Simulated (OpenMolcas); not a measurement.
# Fe³⁺ among point charges: CASSCF and CASPT2 levels and susceptibility, part 2 of 2

Aim: the splitting of the states of Fe³⁺ in the field of 6 point charges, its lowest levels with spin-orbit coupling and its magnetic susceptibility.

OpenMolcas 26.06; ANO-RCC-VDZP, DKH2, active space 5 electrons in 5 orbitals (3d), orbitals: per spin and parity. Surroundings: 6 point charges of -2 e arranged as a trigonal antiprism (D3d), 1.93 Å from the ion, with a polar angle of 60.2° against the regular 54.74°.

### 7 CASPT2: IPEA 0.25, imaginary shift 0.1 (closed shells correlated: 3s 3p)

Input file a.inp:

```
>>> COPY JOB001 $Project.JobIph
&CASPT2
Multistate=1 1
Frozen=2 3
IPEA=0.25
Imaginary=0.1
MaxIter=60
WThr=0.0 0.3 0.05
PrWF=0.5
NoMix
>>> COPY JOB002 $Project.JobIph
&CASPT2
Multistate=24 1 2 3 4 5 6 7 8 9 10 11 12 13 14 15 16 17 18 19 20 21 22
23 24
NoMult
Frozen=2 3
IPEA=0.25
Imaginary=0.1
MaxIter=60
WThr=0.0 0.3 0.05
PrWF=0.5
NoMix
>>> COPY JOB003 $Project.JobIph
&CASPT2
Multistate=75 1 2 3 4 5 6 7 8 9 10 11 12 13 14 15 16 17 18 19 20 21 22
23 24 25 26 27 28 29 30 31 32 33 34 35 36 37 38 39 40 41 42 43 44 45 46
47 48 49 50 51 52 53 54 55 56 57 58 59 60 61 62 63 64 65 66 67 68 69 70
71 72 73 74 75
NoMult
Frozen=2 3
IPEA=0.25
Imaginary=0.1
MaxIter=60
WThr=0.0 0.3 0.05
PrWF=0.5
NoMix
```

Output:

```text
Orbital specifications:
      -----------------------

      Symmetry species                           1   2
                                                ag  au
      Frozen orbitals                            2   3
      Inactive orbitals                          1   3
      Active orbitals                            5   0
      Secondary orbitals                         7  13
      Deleted orbitals                           0   0
      Number of basis functions                 15  19
Type of calculation                        SS-CASPT2
      Fock operator                              state-specific
      IPEA shift                                 0.25
      Real shift                                 0.00
      Imaginary shift                            0.10
      The input orbitals will be transformed to quasi-canonical
Reference energy:       -1279.3530677145
      E2 (Non-variational):      -0.2649365575
      Shift correction:          -0.0000777777
      E2 (Variational):          -0.2650143352
      Total energy:           -1279.6180820497
      Residual norm:              0.0000001759
      Reference weight:           0.96054
      Contributions to the CASPT2 correlation energy
      Active & Virtual Only:         -0.0525719338
      One Inactive Excited:          -0.1362959535
      Two Inactive Excited:          -0.0760686702
::    CASPT2 Root  1     Total energy:  -1279.61808205
Orbital specifications:
      -----------------------

      Symmetry species                           1   2
                                                ag  au
      Frozen orbitals                            2   3
      Inactive orbitals                          1   3
      Active orbitals                            5   0
      Secondary orbitals                         7  13
      Deleted orbitals                           0   0
      Number of basis functions                 15  19
Type of calculation                        SS-CASPT2
      Fock operator                              state-specific
      IPEA shift                                 0.25
      Real shift                                 0.00
      Imaginary shift                            0.10
      The input orbitals will be transformed to quasi-canonical
Reference energy:       -1279.1937716736
      E2 (Non-variational):      -0.2789163092
      Shift correction:          -0.0000947671
      E2 (Variational):          -0.2790110763
      Total energy:           -1279.4727827499
      Residual norm:              0.0000003208
      Reference weight:           0.95709
      Contributions to the CASPT2 correlation energy
      Active & Virtual Only:         -0.0589382039
      One Inactive Excited:          -0.1414777435
      Two Inactive Excited:          -0.0785003618
Reference energy:       -1279.1937716656
      E2 (Non-variational):      -0.2788492871
      Shift correction:          -0.0000944068
      E2 (Variational):          -0.2789436939
      Total energy:           -1279.4727153595
      Residual norm:              0.0000004234
      Reference weight:           0.95711
      Contributions to the CASPT2 correlation energy
      Active & Virtual Only:         -0.0589647519
      One Inactive Excited:          -0.1413834211
      Two Inactive Excited:          -0.0785011141
::    CASPT2 Root  1     Total energy:  -1279.47278275
::    CASPT2 Root  2     Total energy:  -1279.47271536
::    CASPT2 Root  3     Total energy:  -1279.47164860
::    CASPT2 Root  4     Total energy:  -1279.46485113
::    CASPT2 Root  5     Total energy:  -1279.46470538
::    CASPT2 Root  6     Total energy:  -1279.46344224
::    CASPT2 Root  7     Total energy:  -1279.46167370
::    CASPT2 Root  8     Total energy:  -1279.46166068
::    CASPT2 Root  9     Total energy:  -1279.46137648
::    CASPT2 Root 10     Total energy:  -1279.44037366
::    CASPT2 Root 11     Total energy:  -1279.44042173
::    CASPT2 Root 12     Total energy:  -1279.43778411
::    CASPT2 Root 13     Total energy:  -1279.43760250
::    CASPT2 Root 14     Total energy:  -1279.42960266
::    CASPT2 Root 15     Total energy:  -1279.43154965
::    CASPT2 Root 16     Total energy:  -1279.41916389
::    CASPT2 Root 17     Total energy:  -1279.41915610
::    CASPT2 Root 18     Total energy:  -1279.36484592
::    CASPT2 Root 19     Total energy:  -1279.35800551
::    CASPT2 Root 20     Total energy:  -1279.35801407
::    CASPT2 Root 21     Total energy:  -1279.35416772
::    CASPT2 Root 22     Total energy:  -1279.35136833
::    CASPT2 Root 23     Total energy:  -1279.34443169
::    CASPT2 Root 24     Total energy:  -1279.34442185
Orbital specifications:
      -----------------------

      Symmetry species                           1   2
                                                ag  au
      Frozen orbitals                            2   3
      Inactive orbitals                          1   3
      Active orbitals                            5   0
      Secondary orbitals                         7  13
      Deleted orbitals                           0   0
      Number of basis functions                 15  19
Type of calculation                        SS-CASPT2
      Fock operator                              state-specific
      IPEA shift                                 0.25
      Real shift                                 0.00
      Imaginary shift                            0.10
      The input orbitals will be transformed to quasi-canonical
Reference energy:       -1279.1235504215
      E2 (Non-variational):      -0.2791437743
      Shift correction:          -0.0001025684
      E2 (Variational):          -0.2792463427
      Total energy:           -1279.4027967642
      Residual norm:              0.0000002061
      Reference weight:           0.95665
      Contributions to the CASPT2 correlation energy
      Active & Virtual Only:         -0.0579848779
      One Inactive Excited:          -0.1481478311
      Two Inactive Excited:          -0.0730110654
Reference energy:       -1279.1235504133
      E2 (Non-variational):      -0.2792701104
      Shift correction:          -0.0001025378
      E2 (Variational):          -0.2793726483
      Total energy:           -1279.4029230615
      Residual norm:              0.0000002062
      Reference weight:           0.95662
      Contributions to the CASPT2 correlation energy
      Active & Virtual Only:         -0.0580057931
      One Inactive Excited:          -0.1482195389
      Two Inactive Excited:          -0.0730447784
::    CASPT2 Root  1     Total energy:  -1279.40279676
::    CASPT2 Root  2     Total energy:  -1279.40292306
::    CASPT2 Root  3     Total energy:  -1279.40224644
::    CASPT2 Root  4     Total energy:  -1279.39892582
::    CASPT2 Root  5     Total energy:  -1279.39671317
::    CASPT2 Root  6     Total energy:  -1279.39685031
::    CASPT2 Root  7     Total energy:  -1279.39528480
::    CASPT2 Root  8     Total energy:  -1279.39535888
::    CASPT2 Root  9     Total energy:  -1279.39413775
::    CASPT2 Root 10     Total energy:  -1279.39326881
::    CASPT2 Root 11     Total energy:  -1279.39175114
::    CASPT2 Root 12     Total energy:  -1279.39175514
::    CASPT2 Root 13     Total energy:  -1279.38789117
::    CASPT2 Root 14     Total energy:  -1279.38689102
::    CASPT2 Root 15     Total energy:  -1279.38473024
::    CASPT2 Root 16     Total energy:  -1279.38463928
::    CASPT2 Root 17     Total energy:  -1279.38071958
::    CASPT2 Root 18     Total energy:  -1279.38065579
::    CASPT2 Root 19     Total energy:  -1279.37371980
::    CASPT2 Root 20     Total energy:  -1279.36787231
::    CASPT2 Root 21     Total energy:  -1279.36777987
::    CASPT2 Root 22     Total energy:  -1279.36238592
::    CASPT2 Root 23     Total energy:  -1279.36567624
::    CASPT2 Root 24     Total energy:  -1279.36079628
::    CASPT2 Root 25     Total energy:  -1279.36068092
::    CASPT2 Root 26     Total energy:  -1279.35204693
::    CASPT2 Root 27     Total energy:  -1279.35209422
::    CASPT2 Root 28     Total energy:  -1279.35194165
::    CASPT2 Root 29     Total energy:  -1279.34737716
::    CASPT2 Root 30     Total energy:  -1279.34743320
```

This run took 7.9 s in all on 1 thread, shared host.

SS-CASPT2: lowest energy less the reference's lowest, -0.2650 hartree; reference weights 0.949 to 0.961.

Spin-free states, with their symmetry labels:

| state | degeneracy | E (cm-1) | free-ion L (%) |
| --- | --- | --- | --- |
| 6A1 | 1 | 0 | S (100) |
| 4E | 2 | 31897 | G (79) |
| 4A2 | 1 | 32138 | G (80) |
| 4E | 2 | 33646 | G (98) |
| 4A1 | 1 | 33940 | G (98) |
| 4E | 2 | 34329 | G (96) |
| 4A1 | 1 | 34393 | G (99) |
| 4E | 2 | 38997 | P (53) |
| 4E | 2 | 39591 | D (91) |
| 4A1 | 1 | 40939 | D (96) |
| 4A2 | 1 | 41366 | P (81) |
| 4E | 2 | 43658 | D (69) |
| 2E | 2 | 47236 | I (75) |
| 2A1 | 1 | 47370 | I (76) |
| 2A2 | 1 | 48099 | I (86) |
| 2E | 2 | 48570 | I (88) |
| 2E | 2 | 48890 | I (91) |
| 2A2 | 1 | 49150 | I (91) |
| 2A1 | 1 | 49341 | I (94) |
| 2E | 2 | 49673 | I (97) |
| 2A1 | 1 | 50521 | I (99) |
| 2A1 | 1 | 50741 | D (54) |
| 2E | 2 | 51225 | D (51) |
| 2E | 2 | 52102 | D (72) |

With spin-orbit coupling:

| E (cm-1) | Degeneracy | Label | 2S+1 | g |
| --- | --- | --- | --- | --- |
| 0 | 2 | E1/2 | 6 | 2.00 6.01 6.01 |
| 0 | 2 | E3/2 | 6 | 0.00 0.00 6.01 |
| 0 | 2 | E1/2 | 6 | 0.00 0.00 10.01 |
| 31840 | 2 | E1/2 | 4 | 0.26 0.26 4.52 |
| 31860 | 2 | E3/2 | 4 | 0.00 0.00 1.50 |
| 31890 | 2 | E1/2 | 4 | 1.93 1.93 2.49 |
| 31910 | 2 | E1/2 | 4 | 1.67 1.67 5.61 |
| 32130 | 2 | E3/2 | 4 | 0.00 0.00 5.60 |
| 32150 | 2 | E1/2 | 4 | 1.91 3.43 3.43 |
| 33540 | 2 | E1/2 | 4 | 1.34 1.34 3.00 |
| 33610 | 2 | E1/2 | 4 | 0.81 2.12 2.12 |
| 33670 | 2 | E3/2 | 4 | 0.00 0.00 4.60 |
| 33740 | 2 | E1/2 | 4 | 0.01 0.01 8.51 |
| 33940 | 2 | E1/2 | 4 | 1.96 4.81 4.81 |
| 33950 | 2 | E3/2 | 4 | 0.00 0.00 5.94 |
| 34300 | 2 | E1/2 | 4 | 0.00 0.00 10.02 |
| 34330 | 2 | E3/2 | 4 | 0.00 0.00 5.93 |
| 34330 | 2 | E1/2 | 4 | 2.00 3.34 3.34 |
| 34350 | 2 | E1/2 | 4 | 2.29 3.40 3.40 |
| 34390 | 2 | E3/2 | 4 | 0.00 0.00 6.26 |
| 34390 | 2 | E1/2 | 4 | 2.13 3.84 3.84 |
| 38580 | 2 | E1/2 | 4 | 2.04 2.04 3.46 |
| 38620 | 2 | E1/2 | 4 | 0.01 1.74 1.74 |
| 38760 | 2 | E3/2 | 4 | 0.00 0.00 3.42 |

Powder χT (cm³ K/mol): 4.38 at 2 K, 4.39 at 5 K, 4.39 at 10 K, 4.39 at 20 K, 4.39 at 50 K, 4.39 at 100 K, 4.39 at 150 K, 4.39 at 200 K, 4.39 at 250 K, 4.39 at 300 K.

### 8 The methods side by side

A. CASSCF
B. SS-CASPT2, IPEA 0.25, imaginary shift 0.1 (closed shells correlated: 3s 3p)

| method | ground state | first gap with spin-orbit (cm-1) | χT at 300 K |
| --- | --- | --- | --- |
| A | 6A1 | 0.1 | 4.39 |
| B | 6A1 | 0.1 | 4.39 |

### 9 Outcome

What follows sums up all 2 parts.

```
                 quantity                                                                        value
                   method  SS-CASPT2, IPEA 0.25, imaginary shift 0.1 (closed shells correlated: 3s 3p)
   spin-free ground state                                              6A1, 1-fold in its orbital part
             lowest level                                            2-fold E1/2, g = 2.00, 6.01, 6.01
               next level                                                                     0.1 cm⁻¹
              χT at 300 K                                                               4.39 cm³ K/mol
effective moment at 300 K                                                                      5.92 μB
```

Cost by method:

| method | time of its own steps | time with the reference |
| --- | --- | --- |
| A. CASSCF | 29 s | 29 s |
| B. SS-CASPT2, IPEA 0.25, imaginary shift 0.1, +3s 3p | 7.9 s | 37 s |

Times are of one thread on a shared host.

What this shows: The spin-free ground state (6A1) comes to 100 % from free-ion S terms and keeps the highest spin of the shell. χT at 300 K is 4.39, against 4.39 cm³ K/mol for the spin alone, as a half-filled shell (L = 0) has no orbital moment. An active space of the d shell alone favours high spin; real ions in strong fields can be low spin. CASPT2 does not keep the components of a term degenerate, and the means are used. The field of point charges can differ much from that of real complexes. With metal d orbitals alone active, the gaps between spin states are rough; where two lie within a few thousand cm-1, their order is open. Point charges carry no covalency, so the field is a model and not that of real ligands.
